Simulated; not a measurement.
# CNO: short molecular dynamics, part 2 of 3

This session takes CNO and sets out to run short molecular dynamics at set temperatures.

DFT PBE+D3(BJ), scalar-relativistic, plane waves, PAW. The steps go on from the part before.

## Step 9: The output, continued: dynamics (nvt_langevin) at 450 K, volume x 1.0

The log, continued, cut to the lines that bear on the results:

```text
md step     1: t =     2.00 fs  T =   394.8 K  F+E_penalty+E_count = -9601.84909402 eV  E_kin = 1.224682 eV  P_inst = -1.6316 GPa  (9 SCF iters)
[...]
md step     9: t =    18.00 fs  T =   388.1 K  F+E_penalty+E_count = -9601.71080093 eV  E_kin = 1.204056 eV  P_inst = 6.6160 GPa  (9 SCF iters)
[...]
md step    17: t =    34.00 fs  T =   480.2 K  F+E_penalty+E_count = -9601.79633081 eV  E_kin = 1.489632 eV  P_inst = 2.7748 GPa  (8 SCF iters)
[...]
  atom   7  C     -3.56626556    -1.77670091     1.73036366
  atom   8  C     -0.70217227    -0.07371918     0.68234464
[...]
--- Stress (GPa, compression-positive) ---
        6.235206       4.291893      -0.872013
        4.291887       3.336226      -0.313569
       -0.872016      -0.313571       4.074874
  P = ⅓ Tr σ = 4.5488 GPa (45.488 kbar)
--- MD trajectory: 32 steps, t = 0.0 → 64.0 fs ---
  final state: T = 415.1 K   F+E_penalty+E_count = -9602.44763872 eV   E_kin = 1.287873 eV
```

Run time: 7.3 min. Hardware: 4 threads of Arm Neoverse V1, shared host; peak memory 1.2 GiB.

## Step 10: The trajectory in numbers

Step by step (energy changes from step 0; pressure with its kinetic part):

```tsv
time (fs)	T (K)	potential (meV/atom)	pressure (GPa)
0.0	431	0.0	-1.7
2.0	395	3.3	-1.6
4.0	446	1.3	-0.9
6.0	472	-0.2	0.3
8.0	514	3.7	2.0
10.0	519	2.7	3.6
12.0	569	-5.9	4.8
14.0	553	-2.4	5.8
16.0	485	6.9	6.4
18.0	388	9.0	6.6
20.0	369	12.0	6.9
22.0	340	12.3	7.0
24.0	444	-4.5	6.6
26.0	532	-17.3	6.2
28.0	556	-17.6	5.7
30.0	547	-14.3	4.8
32.0	502	-5.2	3.8
34.0	480	5.5	2.8
36.0	472	3.2	1.2
38.0	503	-2.4	-0.4
40.0	492	-0.4	-0.9
42.0	440	0.5	-0.6
44.0	588	-11.0	0.3
46.0	641	-22.8	1.5
48.0	620	-25.8	2.7
50.0	605	-23.7	3.6
52.0	578	-23.7	4.2
54.0	490	-19.3	4.5
56.0	421	-11.6	4.8
58.0	399	-9.1	5.2
60.0	434	-14.9	5.5
62.0	440	-19.3	5.4
64.0	415	-21.7	4.9
```

Frames as positions (Å) and forces (eV/Å):

```xyz
24
Lattice="0.000 -4.070 -3.742 0.000 4.070 -3.742 11.500 0.000 0.000" Properties=species:S:1:pos:R:3:forces:R:3 pbc="T T T" time_fs=42.0 T_K=440
C    10.035   -0.969   -4.099   -0.157   -0.386   -0.640
C    10.249    3.071   -4.396    1.074    1.180    0.504
C     4.429   -0.808   -5.219   -2.268   -1.866   -0.533
C     4.423   -0.848   -1.222   -3.185   -2.871    1.442
C     1.159    0.887   -3.208    0.023    0.395   -1.109
C     1.342   -3.154   -3.165   -3.701   -2.307   -2.158
C     6.936    0.834   -2.242    4.841    1.398   -2.698
C     7.122    1.028   -6.220    2.519    0.499   -1.771
N    11.148    3.393   -3.600    0.122    0.559   -0.388
N    10.970   -0.627   -3.353    0.038    0.898   -1.201
N     5.583   -0.692   -5.700    0.153    2.709    0.569
N     5.425   -0.514   -1.880   -1.487    0.301    1.402
N     0.419   -3.587   -3.900    0.571   -0.248    0.893
N     0.180    0.518   -3.941    1.519   -0.408    2.181
N     6.079    0.712   -1.386   -1.741   -1.311    0.409
N     6.097    0.705   -5.647   -1.078   -1.811    0.449
O     9.177   -1.397   -4.772    0.647    0.595    0.084
O     9.385   -1.295   -1.373   -0.584   -0.491    0.657
O     3.331   -1.252   -5.020    2.958    1.763    0.445
O     3.472    2.636   -4.446    3.862    2.757   -2.006
O     2.135    1.387   -2.767   -1.809   -1.290   -0.487
O     2.184    1.495   -6.400    2.266    1.451    1.173
O     7.869    0.978   -2.965   -1.985   -0.107    1.176
O     8.087   -2.600   -3.041   -2.599   -1.407    1.608
24
Lattice="0.000 -4.070 -3.742 0.000 4.070 -3.742 11.500 0.000 0.000" Properties=species:S:1:pos:R:3:forces:R:3 pbc="T T T" time_fs=64.0 T_K=415
C    10.057   -0.940   -4.256   -2.016   -1.228   -1.946
C    10.261    3.161   -4.538   -1.457   -0.925   -0.273
C     4.466   -0.928   -5.382    2.058    2.321    0.131
C     4.305   -0.817   -1.228    5.647    3.513   -1.704
C     1.278    0.830   -3.220    0.887    0.938    1.580
C     1.361   -3.217   -3.187    1.429    1.972    1.382
C     7.157    0.858   -2.199   -3.566   -1.777    1.730
C     7.038    1.016   -6.349   -0.702   -0.074    0.682
N    11.061    3.527   -3.676   -0.040   -0.185   -0.132
N    10.825   -0.443   -3.477    1.230    0.578    1.306
N     5.604   -0.543   -5.603   -0.146   -1.781   -0.249
N     5.283   -0.312   -1.827   -2.552   -1.661   -0.096
N     0.491   -3.668   -3.863   -1.517   -1.020   -1.591
N     0.356    0.333   -3.825    0.565    0.395   -0.994
N     6.239    0.561   -1.394    1.206    0.745   -0.192
N     6.022    0.730   -5.728   -0.392    0.327    0.074
O     9.224   -1.480   -4.890    0.695    0.523    0.182
O     9.371   -1.419   -1.389    1.098    0.687    1.166
O     3.419   -1.203   -5.005   -2.112   -1.066    0.993
O     3.501    2.717   -4.369   -2.845   -1.692    1.110
O     2.152    1.458   -2.711   -1.337   -1.457   -0.962
O     2.128    1.620   -6.468    0.467   -0.459    0.209
O     7.959    1.035   -2.991    2.199    0.951   -1.512
O     7.977   -2.549   -3.038    1.200    0.372   -0.897
```

Pair distribution functions g(r) over the second half, up to half the cell's height:

```tsv
r (Å)	C-N	C-O	N-N	N-O
1.05	0.0	0.0	0.0	0.0
1.15	2.7	23.8	0.0	0.0
1.25	19.3	2.1	1.0	0.0
1.35	0.6	0.0	7.9	0.0
1.45	0.0	0.0	7.5	0.0
1.55	0.0	0.0	1.3	0.0
1.65	0.0	0.0	0.0	0.0
1.75	0.0	0.0	0.0	0.0
1.85	0.0	0.0	0.0	0.0
1.95	0.0	0.0	0.0	0.0
2.05	0.3	0.0	0.0	0.0
2.15	0.4	0.0	0.0	0.0
2.25	4.3	0.0	0.0	0.0
2.35	1.8	0.0	0.0	3.6
2.45	0.0	0.0	0.0	2.5
2.55	0.0	0.0	0.0	0.0
2.65	0.0	0.0	0.0	0.4
```

## Step 11: A check of the last frame with more k-points

File input.yaml:

```yaml
crystal:
  lattice:
    - [0.0, -4.0699426948, -3.742182969]
    - [0.0, 4.0699426948, -3.742182969]
    - [11.5004647361, 0.0, 0.0]
  atoms:
    - { symbol: C, position: [0.6840678024, 0.4531043744, 0.8744951652] }
    - { symbol: C, position: [0.2179917166, 0.9945680668, 0.8922330201] }
    - { symbol: C, position: [0.8331070255, 0.605000365, 0.3883209409] }
    - { symbol: C, position: [0.2644064895, 0.0636235264, 0.3743270904] }
    - { symbol: C, position: [0.3282414257, 0.5321484322, 0.1111307608] }
    - { symbol: C, position: [0.8210352824, 0.0307241575, 0.1183674329] }
    - { symbol: C, position: [0.1883670878, 0.3993014153, 0.6223133522] }
    - { symbol: C, position: [0.7234782206, 0.973123251, 0.6119382524] }
    - { symbol: "N", position: [0.0579042488, 0.9244702963, 0.9617713012] }
    - { symbol: "N", position: [0.518943034, 0.4100841278, 0.9412950671] }
    - { symbol: "N", position: [0.8153869473, 0.6819824796, 0.4872796052] }
    - { symbol: "N", position: [0.2824980224, 0.205829816, 0.459330347] }
    - { symbol: "N", position: [0.9667508182, 0.0655566795, 0.0427260165] }
    - { symbol: "N", position: [0.4701929381, 0.5520038667, 0.0309491248] }
    - { symbol: "N", position: [0.1173099994, 0.255225597, 0.5425036525] }
    - { symbol: "N", position: [0.6757157207, 0.8549637103, 0.523650387] }
    - { symbol: O, position: [0.8351600141, 0.4715327085, 0.8020832095] }
    - { symbol: O, position: [0.3598988012, 0.0113341023, 0.814869694] }
    - { symbol: O, position: [0.8166135056, 0.5209132438, 0.2973104647] }
    - { symbol: O, position: [0.2498516982, 0.9175171249, 0.3043896143] }
    - { symbol: O, position: [0.1829970127, 0.5413497865, 0.187080704] }
    - { symbol: O, position: [0.6651939059, 0.0632045838, 0.1850188524] }
    - { symbol: O, position: [0.2725753982, 0.5267608122, 0.6920322757] }
    - { symbol: O, position: [0.7190010573, 0.0927000323, 0.6936652606] }
basis:
  ecutwfc: 420
kpoints:
  mp_grid: { grid: [6, 6, 4] }
hamiltonian:
  xc: pbe
  dispersion: d3bj
scf:
  occupations: { method: fermi_dirac, width: 0.05 }
output:
  forces: true
  stress: true
  eigenvalues: true
  populations: true
```

Run with:

```
dft run input.yaml --threads 4 --pin off --max-ram 9216MiB --backend cpu --events-out ev --progress --plain --runs-dir out
```

Output, cut to the lines that bear on the results:

```text
Warning: RAYON_NUM_THREADS=4 ignored (pool sized by the plan → 4); use --threads N
[...]
Pseudopotentials: kind: paw
Pseudopotential: C, paw, valence charge 4, recommended cutoff 420 eV (normal), C.paw
Pseudopotential: N, paw, valence charge 5, recommended cutoff 420 eV (normal), N.paw
Pseudopotential: O, paw, valence charge 6, recommended cutoff 420 eV (normal), O.paw
Functional definition: PBE
[...]
Crystal: 24 atoms, lattice volume = 350.315 Å³
[...]
     4      C      3.4301
     5      C      3.4256
     6      C      3.3628
     7      C      3.3949
     8      N      5.1307
     9      N      5.1319
    10      N      5.1755
    11      N      5.1804
    12      N      5.1135
    13      N      5.1351
    14      N      5.1912
    15      N      5.1535
    16      O      6.2336
    17      O      6.2264
    18      O      6.2093
    19      O      6.2124
    20      O      6.2394
    21      O      6.2632
    22      O      6.1865
    23      O      6.2201
  spilling = 0.014701 (of n_electrons = 120.000000)
```

Run time: 1.8 min. Hardware: 4 threads of Arm Neoverse V1, shared host; peak memory 1.9 GiB.

By site:

```tsv
atom	Löwdin electrons
C1	3.39
C2	3.42
C3	3.41
C4	3.41
C5	3.43
C6	3.43
C7	3.36
C8	3.39
N9	5.13
N10	5.13
N11	5.18
N12	5.18
N13	5.11
N14	5.14
N15	5.19
N16	5.15
O17	6.23
O18	6.23
O19	6.21
O20	6.21
O21	6.24
O22	6.26
O23	6.19
O24	6.22
```

The Löwdin counts miss 1.76 of the 120 electrons, which the atomic orbitals do not span, so they are no charges.

Against the trajectory's mesh the free energy moves by +0.0 meV/atom and the forces by up to 0.000 eV/Å.

## Step 12: The perfect supercell under the smearing of the next run

File input.yaml:

```yaml
crystal:
  lattice:
    - [0.0, -4.0699426948, -3.742182969]
    - [0.0, 4.0699426948, -3.742182969]
    - [11.5004647361, 0.0, 0.0]
  atoms:
    - { symbol: C, position: [0.6882281495, 0.4382281495, 0.8986998496] }
    - { symbol: C, position: [0.1882281495, 0.9382281495, 0.8986998496] }
    - { symbol: C, position: [0.8117718505, 0.5617718505, 0.3986998496] }
    - { symbol: C, position: [0.3117718505, 0.0617718505, 0.3986998496] }
    - { symbol: C, position: [0.3117718505, 0.5617718505, 0.1013001504] }
    - { symbol: C, position: [0.8117718505, 0.0617718505, 0.1013001504] }
    - { symbol: C, position: [0.1882281495, 0.4382281495, 0.6013001504] }
    - { symbol: C, position: [0.6882281495, 0.9382281495, 0.6013001504] }
    - { symbol: "N", position: [0.1035312567, 0.8535312567, 0.9928506358] }
    - { symbol: "N", position: [0.6035312567, 0.3535312567, 0.9928506358] }
    - { symbol: "N", position: [0.8964687433, 0.6464687433, 0.4928506358] }
    - { symbol: "N", position: [0.3964687433, 0.1464687433, 0.4928506358] }
    - { symbol: "N", position: [0.8964687433, 0.1464687433, 0.0071493642] }
    - { symbol: "N", position: [0.3964687433, 0.6464687433, 0.0071493642] }
    - { symbol: "N", position: [0.1035312567, 0.3535312567, 0.5071493642] }
    - { symbol: "N", position: [0.6035312567, 0.8535312567, 0.5071493642] }
    - { symbol: O, position: [0.7642294939, 0.5142294939, 0.8103502458] }
    - { symbol: O, position: [0.2642294939, 0.0142294939, 0.8103502458] }
    - { symbol: O, position: [0.7357705061, 0.4857705061, 0.3103502458] }
    - { symbol: O, position: [0.2357705061, 0.9857705061, 0.3103502458] }
    - { symbol: O, position: [0.2357705061, 0.4857705061, 0.1896497542] }
    - { symbol: O, position: [0.7357705061, 0.9857705061, 0.1896497542] }
    - { symbol: O, position: [0.2642294939, 0.5142294939, 0.6896497542] }
    - { symbol: O, position: [0.7642294939, 0.0142294939, 0.6896497542] }
basis:
  ecutwfc: 420
kpoints:
  mp_grid: { grid: [4, 4, 2], shift: [0.5, 0.5, 0.5] }
hamiltonian:
  xc: pbe
  dispersion: d3bj
scf:
  occupations: { method: fermi_dirac, width: 0.0948 }
output:
  forces: true
  stress: true
  eigenvalues: true
```

Run with:

```
dft run input.yaml --threads 4 --pin off --max-ram 9216MiB --backend cpu --events-out ev --progress --plain --runs-dir out
```

Output, cut to the lines that bear on the results:

```text
[...]
SCF converged after 7 iterations
Free energy (F): -9598.750795 eV
[...]
E sigma→0 (E₀):  -9598.681825 eV
Entropy (-TS):   -0.137938 eV (-5.747 meV/atom)
Fermi energy:    0.282897 eV
[...]
--- Forces (eV/Å), atoms counted from 1 ---
  atom   1  C      0.01012863    -0.00000000     0.01222664
  atom   2  C      0.01012863    -0.00000000     0.01222664
  atom   3  C      0.01012863     0.00000000    -0.01222664
[...]
  atom   5  C     -0.01012863     0.00000000    -0.01222664
  atom   6  C     -0.01012863     0.00000000    -0.01222664
  atom   7  C     -0.01012863    -0.00000000     0.01222664
  atom   8  C     -0.01012863    -0.00000000     0.01222664
[...]
--- Stress (GPa, compression-positive) ---
       -0.017627      -0.000000       0.000000
       -0.000000       0.141445       0.000000
        0.000000       0.000000      -0.007763
  P = ⅓ Tr σ = 0.0387 GPa (0.387 kbar)
--- Band table (eV; the first three rows and the last of 6) ---
[...]
```

Wall time 3.7 s (4 threads of Arm Neoverse V1, shared host); peak memory 0.98 GiB.

## Step 13: A trajectory at 1100 K

38 steps of 2 fs with a Langevin thermostat, velocities drawn for 1100 K, at 1.03 times the reference volume. The positions go on from an earlier stage's last frame.

File input.yaml:

```yaml
crystal:
  lattice:
    - [0.0, -4.110241778, -3.7792366953]
    - [0.0, 4.110241778, -3.7792366953]
    - [11.6143381293, 0.0, 0.0]
  atoms:
    - { symbol: C, position: [0.6840678024, 0.4531043744, 0.8744951652] }
    - { symbol: C, position: [0.2179917166, 0.9945680668, 0.8922330201] }
    - { symbol: C, position: [0.8331070255, 0.605000365, 0.3883209409] }
    - { symbol: C, position: [0.2644064895, 0.0636235264, 0.3743270904] }
    - { symbol: C, position: [0.3282414257, 0.5321484322, 0.1111307608] }
    - { symbol: C, position: [0.8210352824, 0.0307241575, 0.1183674329] }
    - { symbol: C, position: [0.1883670878, 0.3993014153, 0.6223133522] }
    - { symbol: C, position: [0.7234782206, 0.973123251, 0.6119382524] }
    - { symbol: "N", position: [0.0579042488, 0.9244702963, 0.9617713012] }
    - { symbol: "N", position: [0.518943034, 0.4100841278, 0.9412950671] }
    - { symbol: "N", position: [0.8153869473, 0.6819824796, 0.4872796052] }
    - { symbol: "N", position: [0.2824980224, 0.205829816, 0.459330347] }
    - { symbol: "N", position: [0.9667508182, 0.0655566795, 0.0427260165] }
    - { symbol: "N", position: [0.4701929381, 0.5520038667, 0.0309491248] }
    - { symbol: "N", position: [0.1173099994, 0.255225597, 0.5425036525] }
    - { symbol: "N", position: [0.6757157207, 0.8549637103, 0.523650387] }
    - { symbol: O, position: [0.8351600141, 0.4715327085, 0.8020832095] }
    - { symbol: O, position: [0.3598988012, 0.0113341023, 0.814869694] }
    - { symbol: O, position: [0.8166135056, 0.5209132438, 0.2973104647] }
    - { symbol: O, position: [0.2498516982, 0.9175171249, 0.3043896143] }
    - { symbol: O, position: [0.1829970127, 0.5413497865, 0.187080704] }
    - { symbol: O, position: [0.6651939059, 1.0632045838, 0.1850188524] }
    - { symbol: O, position: [0.2725753982, 0.5267608122, 0.6920322757] }
    - { symbol: O, position: [0.7190010573, 0.0927000323, 0.6936652606] }
basis:
  ecutwfc: 420
kpoints:
  mp_grid: { grid: [4, 4, 2], shift: [0.5, 0.5, 0.5] }
hamiltonian:
  xc: pbe
  dispersion: d3bj
scf:
  occupations: { method: fermi_dirac, width: 0.0948 }
  lower_state_search: "off"
  convergence: { dr2_threshold: 1.0e-07 }
output:
  forces: true
  stress: true
md:
  timestep: 2.0
  n_steps: 38
  ensemble: nvt_langevin
  temperature: 1100.0
  initial_velocities: maxwell_boltzmann
  seed: 14773
  friction: 0.02
```

Run with:

```
dft run input.yaml --threads 4 --pin off --max-ram 9216MiB --backend cpu --events-out ev --progress --plain --runs-dir out
```

Output, cut to the lines that bear on the results:

```text
Warning: md: disabling space-group detection — thermal motion breaks the input geometry's symmetry, so no spatial operation reduces the k-mesh or symmetrises the density; time reversal is kept, so that k and −k are solved as one point where they differ and the mesh holds both, and exact [...]
Warning: output.stress: scf.convergence.dr2_threshold = 1e-7 eV (the SCF's general default) is looser than the 2.4e-9 eV advised for a printed stress (1e-10 eV for each atom of the cell: 24). What an SCF threshold leaves in a stress goes as its square root, and in the free energy as the [...]
Warning: RAYON_NUM_THREADS=4 ignored (pool sized by the plan → 4); use --threads N
[...]
Pseudopotentials: kind: paw
[...]
Bands: 84, of which v1, the nominal top of the filled ones, is band 60 counted from 1 (59 counted from 0)
Symmetry: 1 space group operations
k-points: 16 of 32 (time reversal used)
[...]
SCF iter   1: F=—  HF=-9602.691810 eV  |F-HF|=—  |Δ(HF+E_count)|=         —  Δρ=1.22e-2  dr2=4.25e-1  ethr=1.77e-3  ⟨swp⟩=6.0  Hψ=5831  notcnv=0  defer=41
[...]
md step     0: t =     0.00 fs  T =  1054.2 K  F+E_penalty+E_count = -9602.61172602 eV  E_kin = 3.270278 eV  P_inst = 1.5285 GPa  (11 SCF iters)
[...]
md step     1: t =     2.00 fs  T =  1148.1 K  F+E_penalty+E_count = -9602.66962242 eV  E_kin = 3.561776 eV  P_inst = 1.7229 GPa  (10 SCF iters, 3 dispersion substeps)
[...]
SCF iter   1: F=—  HF=-9602.490974 eV  |F-HF|=—  |Δ(HF+E_count)|=         —  Δρ=9.19e-3  dr2=1.66e-1  ethr=1.29e-4  ⟨swp⟩=2.1  Hψ=6670  notcnv=0
[...]
```

## Step 14: The log goes on: dynamics (nvt_langevin) at 1100 K, volume x 1.03

The log, continued, cut to the lines that bear on the results:

```text
SCF iter   2: F=—  HF=-9602.446672 eV  |F-HF|=—  |Δ(HF+E_count)|=   4.43e-2  Δρ=4.02e-3  dr2=3.10e-2  ethr=1.29e-4  ⟨swp⟩=2.4  Hψ=2260  notcnv=0
[...]
md step     2: t =     4.00 fs  T =   951.6 K  F+E_penalty+E_count = -9602.43846090 eV  E_kin = 2.951977 eV  P_inst = 1.9304 GPa  (10 SCF iters, 3 dispersion substeps)
[...]
  atom   7  C     -0.77107733    -1.69564908     1.30597038
  atom   8  C      2.70364763    -0.07930920    -0.28811843
[...]
--- Stress (GPa, compression-positive) ---
        1.836561      -0.625834       1.695590
       -0.625833       0.161366       0.669897
        1.695594       0.669902      -1.233779
  P = ⅓ Tr σ = 0.2547 GPa (2.547 kbar)
--- MD trajectory: 38 steps, t = 0.0 → 76.0 fs ---
  final state: T = 948.7 K   F+E_penalty+E_count = -9601.24353902 eV   E_kin = 2.943133 eV
```

It took 8.7 min on 4 threads of Arm Neoverse V1, shared host; peak memory 1.3 GiB.

## Step 15: Traces and frames

Every 2 steps (energy changes from step 0; pressure with its kinetic part):

```tsv
time (fs)	T (K)	potential (meV/atom)	pressure (GPa)
0.0	1054	0.0	1.5
4.0	952	7.2	1.9
8.0	897	2.7	1.8
12.0	781	-2.9	1.0
16.0	606	12.0	2.2
20.0	753	1.0	2.5
24.0	679	9.7	3.3
28.0	805	7.4	3.9
32.0	804	11.5	2.8
36.0	823	19.1	1.4
40.0	896	18.1	1.4
44.0	768	24.4	1.8
48.0	914	18.0	1.5
52.0	1021	9.9	0.1
56.0	1073	20.2	-0.4
60.0	1073	22.9	0.5
64.0	1144	17.6	1.5
68.0	1019	42.3	2.5
72.0	942	60.6	2.1
76.0	949	57.0	1.1
```

Positions and forces at chosen times:

```xyz
24
Lattice="0.000 -4.110 -3.779 0.000 4.110 -3.779 11.614 0.000 0.000" Properties=species:S:1:pos:R:3:forces:R:3 pbc="T T T" time_fs=50.0 T_K=1031
C    10.227   -1.079   -4.376   -2.470    0.323   -1.351
C    10.343    3.304   -4.484   -0.916   -0.512    0.240
C     4.421   -0.767   -5.290   -4.046   -1.878    2.406
C     4.665   -0.766   -1.040   -3.196   -1.575    0.655
C     1.082    1.121   -3.299   -0.369   -0.939    0.631
C     1.484   -3.237   -3.474   -0.869   -0.625   -0.223
C     7.465    0.380   -2.828   -0.349    1.810    1.931
C     6.956    1.159   -6.293    2.963    0.855   -1.571
N    11.325    3.500   -3.821    3.646    2.053    0.886
N    10.988   -0.481   -3.642    0.822   -0.072    0.931
N     5.352   -0.280   -5.834    2.616    1.538   -1.380
N     5.245   -0.144   -1.929    1.726    0.580   -0.420
N     0.609   -3.706   -4.221    0.330   -0.147    0.701
N     0.368    0.351   -3.979    1.972    1.770    0.337
N     6.476    0.470   -2.026    0.107   -1.101   -0.857
N     5.878    1.004   -5.729   -0.509   -0.908    0.250
O     9.219   -1.438   -4.908    1.761   -0.196    0.365
O     9.316   -1.230   -0.973   -2.730   -0.783   -1.481
O     3.513   -1.382   -4.828    1.539    0.907   -0.517
O     3.742    2.743   -4.288    3.041    1.768   -1.351
O     1.850    1.831   -2.725   -1.494   -1.148   -1.501
O     2.325    1.444   -6.682    0.188    0.019    0.227
O     8.533    0.793   -3.171   -1.690   -1.144   -0.183
O     7.982   -2.670   -3.051   -2.072   -0.596    1.274
24
Lattice="0.000 -4.110 -3.779 0.000 4.110 -3.779 11.614 0.000 0.000" Properties=species:S:1:pos:R:3:forces:R:3 pbc="T T T" time_fs=76.0 T_K=949
C    10.103   -0.749   -4.344   -1.775   -4.247   -3.863
C    10.362    3.488   -4.273   -3.582   -0.234   -1.284
C     4.357   -0.850   -5.275    0.352   -0.456    0.531
C     4.597   -0.649   -1.218    3.613    2.004   -1.239
C     0.901    1.117   -3.095    1.429    1.801   -0.372
C     1.661   -3.243   -3.415   -3.158   -1.037   -1.563
C     7.517    0.492   -2.931   -0.771   -1.696    1.306
C     6.738    1.136   -6.332    2.704   -0.079   -0.288
N    11.479    3.575   -3.923    4.301    0.938    1.236
N    11.043   -0.589   -3.560    0.429    0.684   -0.427
N     5.269   -0.404   -5.959    0.172    0.619    0.369
N     5.332    0.077   -1.991   -5.295   -2.204    1.949
N     0.861   -3.752   -4.253    0.859    0.055    1.096
N     0.296    0.449   -3.938   -0.214   -0.608    0.979
N     6.582    0.317   -2.142    2.901    0.279   -0.584
N     5.791    0.846   -5.555    1.052    0.491   -1.282
O     9.394   -1.321   -5.170    2.057    2.275    2.802
O     9.235   -0.846   -0.738   -0.418   -0.245   -0.067
O     3.630   -1.479   -4.630   -0.820   -0.301    0.173
O     3.948    2.928   -4.161   -0.326    0.458   -1.986
O     1.604    1.971   -2.672   -0.446   -0.992    0.031
O     2.251    1.643   -6.575    1.243    0.329    1.024
O     8.636    0.335   -3.327   -1.789    1.958    0.371
O     7.779   -2.797   -3.112   -2.517    0.208    1.087
```

Pair distribution functions g(r) over the second half, up to half the cell's height:

```tsv
r (Å)	C-N	C-O	N-N	N-O
1.05	0.0	0.0	0.0	0.0
1.15	3.7	22.4	0.0	0.0
1.25	19.1	4.0	0.6	0.0
1.35	0.6	0.0	14.3	0.0
1.45	0.0	0.0	4.3	0.0
1.55	0.0	0.0	0.0	0.0
1.65	0.0	0.0	0.0	0.0
1.75	0.0	0.0	0.0	0.0
1.85	0.0	0.0	0.0	0.0
1.95	0.0	0.0	0.0	0.0
2.05	0.3	0.1	0.0	0.0
2.15	0.5	0.1	0.0	0.0
2.25	1.5	0.0	0.0	0.3
2.35	3.1	0.1	0.0	3.6
2.45	1.2	0.0	0.0	2.4
2.55	0.1	0.1	0.0	0.2
2.65	0.0	0.0	0.0	0.4
```

[end of part 2 of 3]
